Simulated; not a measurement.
**H2Br (doublet): one geometry, many settings at distance Br1–H2 along a hydrogen transfer = 1.460 Å**

Aim: run H2Br (doublet) at one geometry under a spread of methods and options, and see what each costs and gives.

Program: an electronic-structure code, Gaussian basis. Level of theory: the settings change from run to run. These are calculated values, not measurements.

4 further runs of the same task are left out: 4 that didn't finish.

### 1 The system

The geometry derives from fragments relaxed apart (PBE0/def2-TZVP) and kept rigid, so it is no stationary point. A hydrogen atom is moved between rigid fragments. No spin-orbit coupling is included. The filled d shell of Br may be among the frozen orbitals whatever the setting's name suggests; the logs give the count.

3 atoms, charge 0, spin multiplicity 2.

Atoms are counted from 1 here; the program's logs count them from 0.

Bond lengths: Br1–H2 1.460 Å.

### 2 MP2 on UHF/6-31G*

in.yaml reads:

```yaml
crystal:
  periodic: [false, false, false]
  atoms:
    - {symbol: Br, position_ang: [0.000000, 0.000000, -1.300000]}
    - {symbol: H, position_ang: [0.000000, 0.000000, 0.160000]}
    - {symbol: H, position_ang: [0.000000, 0.000000, 1.140000]}
basis:
  gaussian: {orbitals: "6-31G*", fitting: {mean_field: def2-universal-jkfit}}
magnetization: {spin_polarized: true, initial_magnetization: 1}
hamiltonian: {pseudopotentials: {relativity: none}}
correlation: {method: mp2, electrons: valence}
output: {forces: true}
```

Started as:

```console
$ dft run in.yaml --threads 1 --pin off --events-out ev --progress --plain --max-ram 2393MiB
```

Standard output:

```text
Functional definition: HF
  name "HF"
  cite "Fock, Z. Phys. 61, 126 (1930) doi:10.1007/BF01340294"
  parent pbe
  exchange = exact_x
  correlation = 0
302 factors; integrals over basis functions are off by at most 7.2e-2 eV
mean field evaluation 1: about -70018.5929 eV, gradient 8.2e0 eV
mean field evaluation 2: about -70019.1922 eV, gradient 3.4e0 eV
mean field evaluation 4: about -70019.3185 eV, gradient 6.4e-1 eV
mean field evaluation 8: about -70019.3245 eV, gradient 2.4e-6 eV
mean field -70019.32446958 eV, -2573.1627134544 hartree, gradient 2.4e-6 eV, S^2 0.780868; 0 other end points of the search recorded, 0 dependent functions left out
9 core orbitals not correlated: weight in the atoms' cores, before any rotation towards them, 1.000 or more for the frozen orbitals, at most 0.000 for the correlated occupied ones
reference -70019.32446958 eV, -2573.1627134544 hartree; 10, 9 occupied and 20, 21 virtual orbitals, 302 factors
second order -7.26643365 eV of doubles, -0.00000000 eV of singles
the calculation of the forces begins
Total energy: -70026.59090323 eV, -2573.4297499655 hartree
Atom 0 at     0.000000     0.000000    -1.300000 Å, force    -0.000000     0.000000    -2.238572 eV/Å
Atom 1 at     0.000000     0.000000     0.160000 Å, force     0.000000    -0.000000     1.506659 eV/Å
Atom 2 at     0.000000     0.000000     1.140000 Å, force     0.000000    -0.000000     0.731913 eV/Å
Dipole moment:    -0.000000    -0.000000     0.294102 e Å
```

Run time: 0.27 s. Hardware: 1 thread of Intel Xeon 6975P-C, shared host.

From the report: ⟨S²⟩ of the determinant 0.781 (pure doublet: 0.75).

### 3 MP2 on ROHF/6-31G*

in.yaml reads:

```yaml
crystal:
  periodic: [false, false, false]
  atoms:
    - {symbol: Br, position_ang: [0.000000, 0.000000, -1.300000]}
    - {symbol: H, position_ang: [0.000000, 0.000000, 0.160000]}
    - {symbol: H, position_ang: [0.000000, 0.000000, 1.140000]}
basis:
  gaussian: {orbitals: "6-31G*", fitting: {mean_field: def2-universal-jkfit}, point_charges: [{charge: -1.00, position_ang: [4.444, 0.998, 0.281]}]}
magnetization: {spin_polarized: false, initial_magnetization: 1}
correlation: {method: mp2, electrons: outside_noble_gas}
output: {forces: true}
```

Same command.

Standard output, cut to the lines that bear on the results:

```text
Functional definition: HF
  name "HF"
  cite "Fock, Z. Phys. 61, 126 (1930) doi:10.1007/BF01340294"
  parent pbe
[...]
302 factors; integrals over basis functions are off by at most 7.2e-2 eV
[...]
mean field -70019.14450432 eV, -2573.1560998531 hartree, gradient 7.5e-7 eV, S^2 0.750000; 3 other end points of the search recorded, 0 dependent functions left out
14 core orbitals not correlated: weight in the atoms' cores, before any rotation towards them, 1.000 or more for the frozen orbitals, at most 0.000 for the correlated occupied ones
reference -70019.14450432 eV, -2573.1560998531 hartree; 5, 4 occupied and 20, 21 virtual orbitals, 302 factors
second order -3.41185826 eV of doubles, -0.09715464 eV of singles
[...]
Total energy: -70022.65351722 eV, -2573.2850536986 hartree
Atom 0 at     0.000000     0.000000    -1.300000 Å, force    -0.117486    -0.026384    -2.401246 eV/Å
Atom 1 at     0.000000     0.000000     0.160000 Å, force     0.098568     0.022136     1.813319 eV/Å
Atom 2 at     0.000000     0.000000     1.140000 Å, force     0.048532     0.010899     0.539433 eV/Å
Dipole moment:     0.072396     0.016258     0.320908 e Å
```

It took 0.42 s on 1 thread of Intel Xeon 6975P-C, shared host.

### 4 NEVPT2(5,4)/6-31G*

in.yaml reads:

```yaml
crystal:
  periodic: [false, false, false]
  atoms:
    - {symbol: Br, position_ang: [0.000000, 0.000000, -1.300000]}
    - {symbol: H, position_ang: [0.000000, 0.000000, 0.160000]}
    - {symbol: H, position_ang: [0.000000, 0.000000, 1.140000]}
basis:
  gaussian: {orbitals: "6-31G*"}
magnetization: {spin_polarized: false, initial_magnetization: 1}
correlation: {method: sc_nevpt2, electrons: outside_noble_gas, active_space: {window: {electrons: 5, orbitals: 4}}}
scf: {lower_state_search: off}
```

Launched as before.

Standard output, cut to the lines that bear on the results:

```text
Functional definition: HF
  name "HF"
  cite "Fock, Z. Phys. 61, 126 (1930) doi:10.1007/BF01340294"
  parent pbe
[...]
395 factors; integrals over basis functions are off by at most 7.4e-4 eV
[...]
mean field -70019.11445372 eV, -2573.1549955139 hartree, gradient 2.4e-6 eV, S^2 0.750000; 0 other end points of the search recorded, 0 dependent functions left out
reference -70019.11445372 eV, -2573.1549955139 hartree; 19, 18 occupied and 20, 21 virtual orbitals, 395 factors
state -70019.79214531 eV, -2573.1799002206 hartree
state -70019.79214531 eV, -2573.1799002206 hartree; corrected -70022.74899802 eV, -2573.2885625532 hartree
Total energy: -70022.74899802 eV, -2573.2885625532 hartree
Checks for a lower state left out: stability, starts, cluster_reference, orbital_swaps, neighbouring_geometries, increment
```

Run time: 0.54 s. Hardware: 1 thread of Intel Xeon 6975P-C, shared host.

From the report: 24 determinants; active occupations 2.00, 1.97, 1.00, 0.03.

### 5 CCSDT(Q)/B on UHF/STO-3G

in.yaml reads:

```yaml
crystal:
  periodic: [false, false, false]
  atoms:
    - {symbol: Br, position_ang: [0.000000, 0.000000, -1.300000]}
    - {symbol: H, position_ang: [0.000000, 0.000000, 0.160000]}
    - {symbol: H, position_ang: [0.000000, 0.000000, 1.140000]}
basis:
  gaussian: {orbitals: STO-3G}
magnetization: {spin_polarized: true, initial_magnetization: 1}
correlation: {method: ccsdt_q_b, electrons: outside_noble_gas}
```

Same command.

Standard output, cut to the lines that bear on the results:

```text
Functional definition: HF
  name "HF"
  cite "Fock, Z. Phys. 61, 126 (1930) doi:10.1007/BF01340294"
  parent pbe
[...]
223 factors; integrals over basis functions are off by at most 6.1e-8 eV
[...]
mean field -69271.65764582 eV, -2545.6864644679 hartree, gradient 1.4e-6 eV, S^2 0.779329; 1 other end points of the search recorded, 0 dependent functions left out
determinant -69271.65764582 eV, -2545.6864644679 hartree, with singles and doubles -69272.24072522 eV, -2545.7078922407 hartree
determinant -69269.13202630 eV, -2545.5936496623 hartree, with singles and doubles -69269.76720361 eV, -2545.6169919979 hartree
14 core orbitals not correlated: weight in the atoms' cores, before any rotation towards them, 0.999 or more for the frozen orbitals, at most 0.000 for the correlated occupied ones
reference -69271.65764582 eV, -2545.6864644679 hartree; 5, 4 occupied and 1, 2 virtual orbitals, 223 factors
second order -0.32995881 eV of doubles, -0.00000000 eV of singles
cycle   1  -0.45477608 eV  change   -1.2e-1 eV  update   3.5e-2
[...]
cycle  10  -0.58479513 eV  change   -2.0e-7 eV  update   1.0e-7
perturbative correction 0.00000000 eV, 0.0000000000 hartree
Total energy: -69272.24244095 eV, -2545.7079552927 hartree
```

Run time: 0.33 s. Hardware: 1 thread of Intel Xeon 6975P-C, shared host.

From the report: ⟨S²⟩ of the determinant 0.779 (pure doublet: 0.75); correlation -0.5848 eV; T1 0.010; largest double amplitude 0.11.

### 6 CISDT/cc-pVDZ

in.yaml reads:

```yaml
crystal:
  periodic: [false, false, false]
  atoms:
    - {symbol: Br, position_ang: [0.000000, 0.000000, -1.300000]}
    - {symbol: H, position_ang: [0.000000, 0.000000, 0.160000]}
    - {symbol: H, position_ang: [0.000000, 0.000000, 1.140000]}
basis:
  gaussian: {orbitals: cc-pVDZ}
magnetization: {spin_polarized: false, initial_magnetization: 1}
correlation: {active_space: {ras: {orbitals: [4, 1, 18], electrons: 9, max_holes: 3, max_particles: 3}, fixed_orbitals: true}}
```

Launched as before.

Standard output:

```text
Functional definition: HF
  name "HF"
  cite "Fock, Z. Phys. 61, 126 (1930) doi:10.1007/BF01340294"
  parent pbe
  exchange = exact_x
  correlation = 0
403 factors; integrals over basis functions are off by at most 1.1e-3 eV
mean field evaluation 1: about -70026.4608 eV, gradient 8.7e0 eV
mean field evaluation 2: about -70026.4619 eV, gradient 8.7e0 eV
mean field evaluation 4: about -70026.9143 eV, gradient 1.3e0 eV
mean field evaluation 8: about -70026.9510 eV, gradient 7.7e-3 eV
mean field evaluation 16: about -70024.5842 eV, gradient 1.9e0 eV
mean field evaluation 32: about -70024.6042 eV, gradient 1.6e-2 eV
mean field -70026.95099850 eV, -2573.4429832227 hartree, gradient 7.1e-7 eV, S^2 0.750000; 3 other end points of the search recorded, 0 dependent functions left out
reference -70026.95099850 eV, -2573.4429832227 hartree; 19, 18 occupied and 18, 19 virtual orbitals, 403 factors
state -70031.20482303 eV, -2573.5993083907 hartree
Total energy: -70031.20482303 eV, -2573.5993083907 hartree
```

It took 2 s on 1 thread of Intel Xeon 6975P-C, shared host.

From the report: 82,184 determinants.

### 7 CCSDT(Q)/B on ROHF/STO-3G

in.yaml reads:

```yaml
crystal:
  periodic: [false, false, false]
  atoms:
    - {symbol: Br, position_ang: [0.000000, 0.000000, -1.300000]}
    - {symbol: H, position_ang: [0.000000, 0.000000, 0.160000]}
    - {symbol: H, position_ang: [0.000000, 0.000000, 1.140000]}
basis:
  gaussian: {orbitals: STO-3G}
magnetization: {spin_polarized: false, initial_magnetization: 1}
correlation: {method: ccsdt_q_b, electrons: outside_noble_gas}
scf: {omitted_lower_state_checks: [cluster_reference]}
```

The command is unchanged.

Standard output, cut to the lines that bear on the results:

```text
Functional definition: HF
  name "HF"
  cite "Fock, Z. Phys. 61, 126 (1930) doi:10.1007/BF01340294"
  parent pbe
[...]
223 factors; integrals over basis functions are off by at most 6.1e-8 eV
[...]
mean field -69271.41592766 eV, -2545.6775814892 hartree, gradient 2.5e-6 eV, S^2 0.750000; 0 other end points of the search recorded, 0 dependent functions left out
14 core orbitals not correlated: weight in the atoms' cores, before any rotation towards them, 0.999 or more for the frozen orbitals, at most 0.000 for the correlated occupied ones
reference -69271.41592766 eV, -2545.6775814892 hartree; 5, 4 occupied and 1, 2 virtual orbitals, 223 factors
second order -0.41108661 eV of doubles, -0.11592825 eV of singles
cycle   1  -0.70429486 eV  change   -1.7e-1 eV  update   4.1e-2
[...]
cycle  10  -0.82647674 eV  change   -5.6e-7 eV  update   1.5e-7
perturbative correction 0.00000000 eV, 0.0000000000 hartree
Total energy: -69272.24240440 eV, -2545.7079539492 hartree
Checks for a lower state left out: cluster_reference
```

Wall time 0.27 s (1 thread of Intel Xeon 6975P-C, shared host).

From the report: correlation -0.8265 eV; T1 0.024; largest double amplitude 0.11.

### 8 CASSCF(7,5)/def2-mTZVP

in.yaml reads:

```yaml
crystal:
  periodic: [false, false, false]
  atoms:
    - {symbol: Br, position_ang: [0.000000, 0.000000, -1.300000]}
    - {symbol: H, position_ang: [0.000000, 0.000000, 0.160000]}
    - {symbol: H, position_ang: [0.000000, 0.000000, 1.140000]}
basis:
  gaussian: {orbitals: def2-mTZVP}
magnetization: {spin_polarized: false, initial_magnetization: 1}
correlation: {active_space: {window: {electrons: 7, orbitals: 5}}}
scf: {lower_state_search: off}
output: {forces: true}
```

The command is unchanged.

Standard output, cut to the lines that bear on the results:

```text
Functional definition: HF
  name "HF"
  cite "Fock, Z. Phys. 61, 126 (1930) doi:10.1007/BF01340294"
  parent pbe
[...]
393 factors; integrals over basis functions are off by at most 6.3e-4 eV
[...]
mean field -70027.55919555 eV, -2573.4653340519 hartree, gradient 8.5e-6 eV, S^2 0.750000; 0 other end points of the search recorded, 0 dependent functions left out
reference -70027.55919555 eV, -2573.4653340519 hartree; 19, 18 occupied and 23, 24 virtual orbitals, 393 factors
state -70028.24971069 eV, -2573.4907100153 hartree
[...]
Total energy: -70028.24971069 eV, -2573.4907100153 hartree
Atom 0 at     0.000000     0.000000    -1.300000 Å, force    -0.000000    -0.000000    -2.837163 eV/Å
Atom 1 at     0.000000     0.000000     0.160000 Å, force     0.000000     0.000000     2.017176 eV/Å
Atom 2 at     0.000000     0.000000     1.140000 Å, force     0.000000     0.000000     0.819987 eV/Å
Dipole moment:     0.000000     0.000000     0.237318 e Å
Checks for a lower state left out: stability, starts, cluster_reference, orbital_swaps, neighbouring_geometries, increment
```

Wall time 0.45 s (1 thread of Intel Xeon 6975P-C, shared host).

From the report: 50 determinants; active occupations 2.00, 2.00, 1.97, 1.00, 0.03.

### 9 NEVPT2(7,5)/aug-cc-pVDZ

in.yaml reads:

```yaml
crystal:
  periodic: [false, false, false]
  atoms:
    - {symbol: Br, position_ang: [0.000000, 0.000000, -1.300000]}
    - {symbol: H, position_ang: [0.000000, 0.000000, 0.160000]}
    - {symbol: H, position_ang: [0.000000, 0.000000, 1.140000]}
basis:
  gaussian: {orbitals: aug-cc-pVDZ}
magnetization: {spin_polarized: false, initial_magnetization: 1}
correlation: {method: sc_nevpt2, electrons: outside_noble_gas, active_space: {window: {electrons: 7, orbitals: 5}}}
output: {forces: true}
```

Launched as before.

Standard output, cut to the lines that bear on the results:

```text
Functional definition: HF
  name "HF"
  cite "Fock, Z. Phys. 61, 126 (1930) doi:10.1007/BF01340294"
  parent pbe
[...]
561 factors; integrals over basis functions are off by at most 1.3e-3 eV
[...]
mean field -70027.06789609 eV, -2573.4472791298 hartree, gradient 2.9e-6 eV, S^2 0.750000; 3 other end points of the search recorded, 0 dependent functions left out
reference -70027.06789609 eV, -2573.4472791298 hartree; 19, 18 occupied and 35, 36 virtual orbitals, 561 factors
state -70027.73093681 eV, -2573.4716454270 hartree
state -70027.73093681 eV, -2573.4716454270 hartree; corrected -70031.08135142 eV, -2573.5947708930 hartree
[...]
Total energy: -70031.08135142 eV, -2573.5947708930 hartree
Atom 0 at     0.000000     0.000000    -1.300000 Å, force     0.000000    -0.000000    -2.376032 eV/Å
Atom 1 at     0.000000     0.000000     0.160000 Å, force    -0.000000     0.000000     1.728217 eV/Å
Atom 2 at     0.000000     0.000000     1.140000 Å, force     0.000000    -0.000000     0.647816 eV/Å
Dipole moment:    -0.000000     0.000000     0.219547 e Å
```

Wall time 2.5 s (1 thread of Intel Xeon 6975P-C, shared host).

From the report: 28 determinants; active occupations 2.00, 2.00, 1.97, 1.00, 0.03.

### 10 All runs side by side

```tsv
level	correlated	functions	energy (eV)	time
MP2 on UHF/6-31G*	valence	39	-70026.5909	0.27 s
MP2 on ROHF/6-31G* (beside a point charge)	outside noble gas	39	-70022.6535	0.42 s
NEVPT2(5,4)/6-31G*	outside noble gas	39	-70022.7490	0.54 s
CCSDT(Q)/B on UHF/STO-3G	outside noble gas	20	-69272.2424	0.33 s
CISDT/cc-pVDZ	outside noble gas	37	-70031.2048	2 s
CCSDT(Q)/B on ROHF/STO-3G	outside noble gas	20	-69272.2424	0.27 s
CASSCF(7,5)/def2-mTZVP		42	-70028.2497	0.45 s
NEVPT2(7,5)/aug-cc-pVDZ	outside noble gas	54	-70031.0814	2.5 s
```

### 11 Outcome

| quantity | value |
| --- | --- |
| runs | 8 |
| quickest | MP2 on UHF/6-31G*, 0.27 s |
| slowest | NEVPT2(7,5)/aug-cc-pVDZ, 2.5 s |

In words: Total energies in different bases, with other cores or another treatment of relativity can't be set against each other. NEVPT2(7,5)/aug-cc-pVDZ took 9 times as long as MP2 on UHF/6-31G*; the jobs differ in more than the method.
